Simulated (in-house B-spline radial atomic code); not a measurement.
# Fm⁴⁵⁺: ionisation energy by several methods

Wanted: one ionisation energy, Fm⁴⁵⁺ to configuration [Kr] 4d10 4f8, up the ladder of functionals.

Program: in-house B-spline radial atomic code version 1. Level of theory: Dirac-Coulomb, several functionals; spherical all-electron atom at the radial basis limit. These are calculated values, not measurements, unless marked.

**1. The atom as given**

```
element       : fermium (Z = 100)
charge        : +45
electrons     : 55
configuration : [Kr] 4d10 4f9
nucleus       : Fermi, rms radius 5.885 fm
```

Outer shells as boxes (Hund's rule):

[Kr] 4d10 4f9
```
[Kr] core
4d [↑↓][↑↓][↑↓][↑↓][↑↓]
4f [↑↓][↑↓][↑ ][↑ ][↑ ][↑ ][↑ ]
```

The boxes only draw the filling; these runs are spin-restricted and spherical.

**2. LDA (VWN5)**

Settings, as recorded:

```ini
Z = 100
electrons = 55.0
configuration = [Kr] 4d10 4f9
hamiltonian = dirac
method = lda,vwn
spin_polarised = False
nucleus = fermi
rms_radius = 5.885171946257791
mass_number = 257
atomic_mass = 257.095105419
speed_of_light = 137.035999084
```

The program writes no log. Results of the run, from its result record (rounded, main fields):

```text
status: converged
scf [iteration, energy, orbital gradient]:
  - [1, -33482.2301086, 6.77]
  - [2, -33625.7115287, 2.25]
  - [3, -33642.2205475, 0.752]
  - [4, -33644.1647473, 0.257]
  - [5, -33644.3728089, 0.0846]
  - [6, -33644.4028303, 0.00259]
  - [7, -33644.4028474, 1.58e-05]
  - [8, -33644.4028474, 2.52e-07]
energy [hartree]: {"total": -33644.4028474, "kinetic": 43570.0565521, "nuclear": -85044.2112669, "coulomb": 8295.60882814, "xc": -465.856960769}
breit [hartree]: {"gaunt": 56.27347, "retardation": -5.824904, "frequency_dependence": -1.484392}
qed [hartree]: {"self_energy": 49.08624, "uehling": -14.0501, "wichmann_kroll": 0.8159585}
recoil [hartree]: 0.03961312
total_with_corrections [hartree]: -33559.5469639
orbitals [hartree, bohr; first row names the columns]:
  - ["name", "occ", "eps", "<r>", "<r^2>", "<1/r>", "r_max", "density_at_nucleus", "small_component", "breit_shift", "self_energy", "hyperfine_A/g_I (MHz)"]
  - ["1s1/2", 2.0, -5289.1223, 0.012015, 0.00020542, 143.29, 0.0069276, 4072200.0, 0.15493, 25.183, 18.228, 691040000.0]
  - ["2s1/2", 2.0, -1075.9301, 0.049494, 0.0029784, 37.005, 0.04256, 757900.0, 0.037204, 3.5852, 3.2237, 118080000.0]
  - ["2p1/2", 2.0, -1044.7892, 0.039502, 0.0020041, 37.093, 0.029514, 108600.0, 0.037507, 5.7274, 0.60439, 41538000.0]
  - ["2p3/2", 4.0, -829.98486, 0.050872, 0.0031574, 25.124, 0.039548, "-", 0.030506, 3.3788, 0.42143, 2127800.0]
  - ["3s1/2", 2.0, -328.0906, 0.12906, 0.019232, 13.367, 0.12059, 185000.0, 0.013007, 0.87903, 0.77352, 28432000.0]
  - ["3p1/2", 2.0, -313.54581, 0.12044, 0.017068, 13.303, 0.11085, 29930.0, 0.013004, 1.3196, 0.17612, 10379000.0]
  - ["3p3/2", 4.0, -262.57501, 0.14047, 0.022959, 10.124, 0.13044, "-", 0.010954, 0.79746, 0.12347, 532780.0]
  - ["3d3/2", 4.0, -239.68176, 0.12044, 0.017007, 10.022, 0.099503, "-", 0.010835, 0.71021, 0.0016332, 283520.0]
  - ["3d5/2", 6.0, -229.84698, 0.12619, 0.018541, 9.442, 0.10457, "-", 0.010354, 0.54989, 0.022038, 103400.0]
  - ["4s1/2", 2.0, -132.40903, 0.27171, 0.083437, 5.9252, 0.26358, 55410.0, 0.0051838, 0.26927, 0.23006, 8486000.0]
  - ["4p1/2", 2.0, -125.64261, 0.26749, 0.081531, 5.8364, 0.25807, 9060.0, 0.0051028, 0.38713, 0.051271, 3072100.0]
  - ["4p3/2", 4.0, -110.66288, 0.3017, 0.10324, 4.75, 0.29275, "-", 0.0043595, 0.22836, 0.036487, 159840.0]
  - ["4d3/2", 4.0, -100.02669, 0.29166, 0.097659, 4.607, 0.27749, "-", 0.0041708, 0.19051, 0.001342, 81128.0]
  - ["4d5/2", 6.0, -97.240805, 0.30091, 0.10371, 4.4055, 0.28674, "-", 0.0040035, 0.14554, 0.0069245, 29638.0]
  - ["4f5/2", 3.8571, -83.690564, 0.27604, 0.087028, 4.209, 0.23393, "-", 0.003688, 0.10261, -0.00141, 16218.0]
  - ["4f7/2", 5.1429, -82.858259, 0.28019, 0.08949, 4.1345, 0.2377, "-", 0.0036202, 0.078786, 0.0011854, 8580.0]
sum_r [bohr^k]: {"-1": 850.7371, "1": 10.46831, "2": 2.918426}
density_at_nucleus [bohr^-3]: 10436260.0
radius_at_0.001 [bohr]: 0.9055
radius_enclosing [bohr]: {"0.5": 0.1644, "0.9": 0.3661, "0.99": 0.522}
slater [hartree]:
  F0(4d3/2,4d3/2): 3.077
  F2(4d3/2,4d3/2): 1.5559
  F0(4d3/2,4d5/2): 3.0275
  F2(4d3/2,4d5/2): 1.533
  G2(4d3/2,4d5/2): 1.5175
  G4(4d3/2,4d5/2): 1.0311
  F0(4d3/2,4f5/2): 3.1423
  F2(4d3/2,4f5/2): 1.5613
  G1(4d3/2,4f5/2): 1.6232
  G3(4d3/2,4f5/2): 1.1126
  F0(4d3/2,4f7/2): 3.1211
  F2(4d3/2,4f7/2): 1.5608
  G3(4d3/2,4f7/2): 1.111
  G5(4d3/2,4f7/2): 0.81362
  F0(4d5/2,4d5/2): 2.9812
  F2(4d5/2,4d5/2): 1.5156
  F4(4d5/2,4d5/2): 1.0293
  F0(4d5/2,4f5/2): 3.0878
  F2(4d5/2,4f5/2): 1.5233
  F4(4d5/2,4f5/2): 0.98389
  G1(4d5/2,4f5/2): 1.5283
  G3(4d5/2,4f5/2): 1.0574
  G5(4d5/2,4f5/2): 0.77759
  F0(4d5/2,4f7/2): 3.0679
  F2(4d5/2,4f7/2): 1.5242
  F4(4d5/2,4f7/2): 0.98801
  G1(4d5/2,4f7/2): 1.5503
  G3(4d5/2,4f7/2): 1.072
  G5(4d5/2,4f7/2): 0.78826
  F0(4f5/2,4f5/2): 3.2759
  F2(4f5/2,4f5/2): 1.7399
  F4(4f5/2,4f5/2): 1.1367
  F0(4f5/2,4f7/2): 3.2514
  F2(4f5/2,4f7/2): 1.7303
  F4(4f5/2,4f7/2): 1.1312
  G2(4f5/2,4f7/2): 1.7073
  G4(4f5/2,4f7/2): 1.1169
  G6(4f5/2,4f7/2): 0.81807
  F0(4f7/2,4f7/2): 3.2277
  F2(4f7/2,4f7/2): 1.7216
  F4(4f7/2,4f7/2): 1.1266
  F6(4f7/2,4f7/2): 0.82526
ionisation_energy [hartree]: 84.6842446
ionisation_energy_with_corrections [hartree]: 84.6614754
```

Wall time 1.1 s (1 thread, shared host).

The run also solves the next ion with the same method; the record keeps the difference, ionisation_energy. radius_at_0.001 is where the density falls to 0.001 electrons per bohr³.

Radial density 4πr²n(r) and radial functions P(r) = rR(r):

```csv
r (bohr),4πr²n,4d5/2,4f7/2
0.00103,37.69,0.0001,0.0000
0.00149,57.33,0.0002,0.0000
0.00214,82.89,0.0005,0.0000
0.00308,113.3,0.0013,0.0000
0.00444,142.8,0.0035,0.0000
0.00640,161.3,0.0096,0.0001
0.00921,159.8,0.0253,0.0004
0.0133,144.6,0.0646,0.0017
0.0191,145.0,0.1537,0.0063
0.0275,177.5,0.3384,0.0218
0.0396,195.7,0.6609,0.0700
0.0571,165.8,1.0769,0.2035
0.0822,173.2,1.2963,0.5107
0.118,183.9,0.8021,1.0566
0.170,117.7,-0.5974,1.7188
0.245,122.5,-1.9157,2.0172
0.354,78.53,-1.8138,1.5374
0.509,11.89,-0.7511,0.6581
0.733,0.2741,-0.1128,0.1206
1.06,0.0004695,-0.0040,0.0061
```

On the record's full grid the radial density has clear maxima near r = 0.0077, 0.040, 0.099, 0.24 bohr.

**3. BP86, a GGA**

Settings: those of step 2 with these lines changed.

```diff
@@ -4,3 +4,3 @@
 hamiltonian = dirac
-method = lda,vwn
+method = b88,p86
 spin_polarised = False
```

Results of the run:

```text
status: converged
iterations: 8
energy [hartree]: {"total": -33665.0940505, "kinetic": 43614.9472748, "nuclear": -85090.8734968, "coulomb": 8297.56121136, "xc": -486.729039921}
breit [hartree]: {"gaunt": 56.32732, "retardation": -5.827932, "frequency_dependence": -1.486347}
qed [hartree]: {"self_energy": 49.18379, "uehling": -14.08523, "wichmann_kroll": 0.817502}
recoil [hartree]: 0.03964362
total_with_corrections [hartree]: -33580.1253021
orbitals [hartree, bohr; first row names the columns]:
  - ["name", "occ", "eps", "<r>"]
  - ["1s1/2", 2.0, -5293.3373, 0.012007]
  - ["2s1/2", 2.0, -1076.6669, 0.049463]
  - ["2p1/2", 2.0, -1045.2728, 0.039483]
  - ["2p3/2", 4.0, -830.17985, 0.05086]
  - ["3s1/2", 2.0, -328.30179, 0.12897]
  - ["3p1/2", 2.0, -313.67226, 0.12039]
  - ["3p3/2", 4.0, -262.6283, 0.14041]
  - ["3d3/2", 4.0, -239.69724, 0.12042]
  - ["3d5/2", 6.0, -229.85798, 0.12617]
  - ["4s1/2", 2.0, -132.51437, 0.27161]
  - ["4p1/2", 2.0, -125.70341, 0.26747]
  - ["4p3/2", 4.0, -110.73188, 0.30149]
  - ["4d3/2", 4.0, -100.05553, 0.29159]
  - ["4d5/2", 6.0, -97.272341, 0.30079]
  - ["4f5/2", 3.8571, -83.688389, 0.27606]
  - ["4f7/2", 5.1429, -82.856782, 0.28019]
sum_r [bohr^k]: {"-1": 851.2051, "1": 10.46542, "2": 2.91636}
ionisation_energy [hartree]: 84.6822882
ionisation_energy_with_corrections [hartree]: 84.6595163
```

It took 1 s on 1 thread, shared host.

**4. Results**

| method | rung | total energy (hartree) | ΔSCF (eV) | with Breit, QED, recoil (eV) | −ε highest (eV) | corrected ΔSCF less tabulated (eV) |
| --- | --- | --- | --- | --- | --- | --- |
| LDA (VWN5) | LDA | -33644.4028 | 2304.38 | 2303.76 | 2254.69 (4f7/2) | +93.76 |
| BP86 | GGA | -33665.0941 | 2304.32 | 2303.70 | 2254.65 (4f7/2) | +93.70 |

What this shows: Tables give 2210 ± 110 eV (tabulated theoretical; NIST Atomic Spectra Database) for the ionisation energy. BP86 misses by +93.70 eV, the least, and LDA (VWN5) by +93.76 eV (4.2 %), the most. The table's own uncertainty is as large as these misses, so the order means little. All methods miss on the same side by much the same amount, which points to something that they share. Open shells are averaged (over orientations, and over spins where the run is restricted), while tables refer to the lowest levels.

Members of this set that are not shown: 2 used exact exchange with fractional occupations of an open shell, which is unsound here.

What each method cost (CPU seconds, one thread, shared host; runs marked * also made radial tables):

| method | CPU time | miss (eV) |
| --- | --- | --- |
| BP86 | 1 s | +93.70 |
| LDA (VWN5)* | 1.1 s | +93.76 |
